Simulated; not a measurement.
## Molecular dynamics of Mg$_{5}$Cd

Input:

```yaml
accuracy: low
crystal:
  lattice:
    - [-5.439099, -3.140266, 5.097225]
    - [5.439099, -3.140266, 5.097225]
    - [0.0, 6.280531, 5.097225]
  atoms:
    - { symbol: Mg, position: [0.1229594, 0.48401967, 0.37966384] }
    - { symbol: Mg, position: [0.11627597, 0.20309871, 0.20314436] }
    - { symbol: Mg, position: [0.47464513, 0.2834678, 0.16680484] }
    - { symbol: Mg, position: [0.32968162, 0.13741095, 0.53515227] }
    - { symbol: Mg, position: [0.81810661, 0.80968477, 0.91802634] }
    - { symbol: Cd, position: [0.47113987, 0.49827023, 0.58496122] }
    - { symbol: Mg, position: [0.61098815, -0.02626872, 0.36276682] }
    - { symbol: Mg, position: [0.62838688, 0.64293057, 0.21786657] }
    - { symbol: Mg, position: [0.00034329, 0.84250493, 0.23484972] }
    - { symbol: Mg, position: [0.84035458, 0.63288276, 0.62758665] }
    - { symbol: Mg, position: [0.28325222, 0.29434697, 0.85533302] }
    - { symbol: Cd, position: [-0.05488353, -0.0159189, 0.54510732] }
    - { symbol: Mg, position: [0.59576522, 0.51959723, 0.89099153] }
    - { symbol: Mg, position: [0.62296785, 0.20742713, 0.7033061] }
    - { symbol: Mg, position: [-0.00514706, 0.26260376, 0.67810945] }
    - { symbol: Mg, position: [0.81503182, 0.1469933, 0.06287484] }
    - { symbol: Mg, position: [0.28871177, 0.8655107, 0.35102921] }
    - { symbol: Cd, position: [-0.04454075, 0.46941978, 0.02507809] }
    - { symbol: Mg, position: [0.16300241, -0.02341633, 0.86409942] }
    - { symbol: Mg, position: [0.15605312, 0.64664603, 0.71825188] }
    - { symbol: Mg, position: [0.50539267, 0.81627119, 0.70367571] }
    - { symbol: Mg, position: [0.2391951, 0.61867578, 0.0572737] }
    - { symbol: Mg, position: [0.79733636, 0.36757262, 0.37248657] }
    - { symbol: Cd, position: [0.46993348, -0.09132195, 0.00893979] }
basis:
  ecutwfc: 420.0
kpoints:
  mp_grid: { grid: [2, 2, 2] }
hamiltonian:
  xc: pbe
  dispersion: d3bj
scf:
  occupations: { method: fermi_dirac, width: 0.1 }
  lower_state_search: "off"
md:
  timestep: 3.0
  n_steps: 300
  ensemble: nvt_nose_hoover
  temperature: 540.0
  initial_velocities: maxwell_boltzmann
  seed: 921772
  nose_hoover: { tau: 100.0, chain_length: 1 }
```

Command:

```bash
$ dft run input.yaml --threads 4 --pin off --max-ram 10240MiB --backend cpu --events-out ev --progress --plain --runs-dir out
```

It goes on from the last frame of an earlier run, with new velocities.

Output, in part (step lines):

```
md step     0: t =     0.00 fs  T =   540.0 K  F+E_penalty+E_count = -71499.62759862 eV  E_kin = 1.605409 eV  conserved = -71498.02218943 eV  (8 SCF iters)
md step     1: t =     3.00 fs  T =   554.5 K  F+E_penalty+E_count = -71499.67097450 eV  E_kin = 1.648594 eV  conserved = -71498.02237068 eV  (7 SCF iters)
md step     2: t =     6.00 fs  T =   579.2 K  F+E_penalty+E_count = -71499.74462874 eV  E_kin = 1.721858 eV  conserved = -71498.02266138 eV  (7 SCF iters)
md step     3: t =     9.00 fs  T =   612.3 K  F+E_penalty+E_count = -71499.84378770 eV  E_kin = 1.820277 eV  conserved = -71498.02305756 eV  (7 SCF iters)
md step     4: t =    12.00 fs  T =   651.6 K  F+E_penalty+E_count = -71499.96198526 eV  E_kin = 1.937164 eV  conserved = -71498.02354374 eV  (7 SCF iters)
md step     5: t =    15.00 fs  T =   694.4 K  F+E_penalty+E_count = -71500.09134204 eV  E_kin = 2.064351 eV  conserved = -71498.02408653 eV  (4 SCF iters)
md step     6: t =    18.00 fs  T =   737.6 K  F+E_penalty+E_count = -71500.22311009 eV  E_kin = 2.192739 eV  conserved = -71498.02463671 eV  (3 SCF iters)
md step     7: t =    21.00 fs  T =   778.0 K  F+E_penalty+E_count = -71500.34846866 eV  E_kin = 2.313122 eV  conserved = -71498.02513604 eV  (4 SCF iters)
[... lines left out ...]
md step   300: t =   900.00 fs  T =   366.8 K  F+E_penalty+E_count = -71502.03513761 eV  E_kin = 1.090380 eV  conserved = -71498.02832728 eV  (7 SCF iters)
```

The steps, from the saved trajectory:

```json
{"time (fs)": "0", "T (K)": "540", "potential energy less start (eV)": "0.000", "conserved less start (meV/atom)": "0.00"}
{"time (fs)": "30", "T (K)": "859", "potential energy less start (eV)": "-0.988", "conserved less start (meV/atom)": "-0.15"}
{"time (fs)": "60", "T (K)": "727", "potential energy less start (eV)": "-0.840", "conserved less start (meV/atom)": "-0.07"}
{"time (fs)": "90", "T (K)": "691", "potential energy less start (eV)": "-1.092", "conserved less start (meV/atom)": "-0.12"}
{"time (fs)": "120", "T (K)": "715", "potential energy less start (eV)": "-1.620", "conserved less start (meV/atom)": "-0.16"}
{"time (fs)": "150", "T (K)": "651", "potential energy less start (eV)": "-2.002", "conserved less start (meV/atom)": "-0.16"}
{"time (fs)": "180", "T (K)": "553", "potential energy less start (eV)": "-2.284", "conserved less start (meV/atom)": "-0.23"}
{"time (fs)": "210", "T (K)": "303", "potential energy less start (eV)": "-1.938", "conserved less start (meV/atom)": "-0.19"}
{"time (fs)": "240", "T (K)": "368", "potential energy less start (eV)": "-2.358", "conserved less start (meV/atom)": "-0.25"}
{"time (fs)": "270", "T (K)": "365", "potential energy less start (eV)": "-2.564", "conserved less start (meV/atom)": "-0.26"}
{"time (fs)": "300", "T (K)": "295", "potential energy less start (eV)": "-2.470", "conserved less start (meV/atom)": "-0.24"}
{"time (fs)": "330", "T (K)": "325", "potential energy less start (eV)": "-2.605", "conserved less start (meV/atom)": "-0.26"}
{"time (fs)": "360", "T (K)": "341", "potential energy less start (eV)": "-2.627", "conserved less start (meV/atom)": "-0.26"}
{"time (fs)": "390", "T (K)": "363", "potential energy less start (eV)": "-2.590", "conserved less start (meV/atom)": "-0.25"}
{"time (fs)": "420", "T (K)": "326", "potential energy less start (eV)": "-2.324", "conserved less start (meV/atom)": "-0.23"}
{"time (fs)": "450", "T (K)": "397", "potential energy less start (eV)": "-2.306", "conserved less start (meV/atom)": "-0.23"}
{"time (fs)": "480", "T (K)": "486", "potential energy less start (eV)": "-2.208", "conserved less start (meV/atom)": "-0.23"}
{"time (fs)": "510", "T (K)": "458", "potential energy less start (eV)": "-1.723", "conserved less start (meV/atom)": "-0.16"}
{"time (fs)": "540", "T (K)": "608", "potential energy less start (eV)": "-1.667", "conserved less start (meV/atom)": "-0.15"}
{"time (fs)": "570", "T (K)": "785", "potential energy less start (eV)": "-1.609", "conserved less start (meV/atom)": "-0.19"}
{"time (fs)": "600", "T (K)": "716", "potential energy less start (eV)": "-0.924", "conserved less start (meV/atom)": "-0.07"}
{"time (fs)": "630", "T (K)": "668", "potential energy less start (eV)": "-0.446", "conserved less start (meV/atom)": "-0.08"}
{"time (fs)": "660", "T (K)": "810", "potential energy less start (eV)": "-0.668", "conserved less start (meV/atom)": "-0.08"}
{"time (fs)": "690", "T (K)": "1085", "potential energy less start (eV)": "-1.460", "conserved less start (meV/atom)": "-0.12"}
{"time (fs)": "720", "T (K)": "822", "potential energy less start (eV)": "-1.101", "conserved less start (meV/atom)": "-0.07"}
{"time (fs)": "750", "T (K)": "663", "potential energy less start (eV)": "-1.195", "conserved less start (meV/atom)": "-0.16"}
{"time (fs)": "780", "T (K)": "518", "potential energy less start (eV)": "-1.244", "conserved less start (meV/atom)": "-0.14"}
{"time (fs)": "810", "T (K)": "602", "potential energy less start (eV)": "-1.992", "conserved less start (meV/atom)": "-0.20"}
{"time (fs)": "840", "T (K)": "484", "potential energy less start (eV)": "-2.162", "conserved less start (meV/atom)": "-0.25"}
{"time (fs)": "870", "T (K)": "361", "potential energy less start (eV)": "-2.130", "conserved less start (meV/atom)": "-0.24"}
{"time (fs)": "900", "T (K)": "367", "potential energy less start (eV)": "-2.408", "conserved less start (meV/atom)": "-0.26"}
```

The run went to its last step. The conserved energy stayed within 0.28 meV per atom of its start (net change -0.26 meV per atom), so the integration is sound. The mean temperature of the second half is 17 % above the set value. A run of 0.9 ps of so small a system gives no equilibrium averages. Limits of this set-up: coarse k mesh, low accuracy level.

Mean squared displacements from the first frame to the last, about the centre of mass: Mg 0.20 Å², Cd 0.22 Å².

Last frame:

```xyz
24
Lattice="-5.4391 -3.1403 5.0972 5.4391 -3.1403 5.0972 0.0000 6.2805 5.0972" Properties=species:S:1:pos:R:3
Mg 1.750 0.293 5.004
Mg 0.092 0.472 2.364
Mg -0.887 -1.169 5.024
Mg -1.054 2.010 5.022
Mg 0.272 0.663 12.639
Cd 0.175 0.404 7.460
Mg -3.731 0.428 5.055
Mg -0.110 -2.644 7.480
Mg 4.490 -1.196 5.059
Mg -0.921 -1.311 10.111
Mg 0.200 3.449 7.686
Cd 0.006 3.537 2.575
Mg -0.876 2.051 10.078
Mg -2.562 2.140 7.674
Mg 1.813 3.273 5.041
Mg -3.560 -2.579 5.160
Mg 2.791 -1.210 7.634
Cd 2.608 -1.027 2.378
Mg -0.560 5.175 5.041
Mg 3.021 2.078 7.775
Mg 1.767 0.534 10.329
Mg 1.769 -2.570 4.958
Mg -2.648 -0.849 7.646
Cd -2.530 -1.087 2.422
```

Time of the run: 32 min on 4 threads of Arm Neoverse V2, on a shared host, peak memory 2.3 GiB.
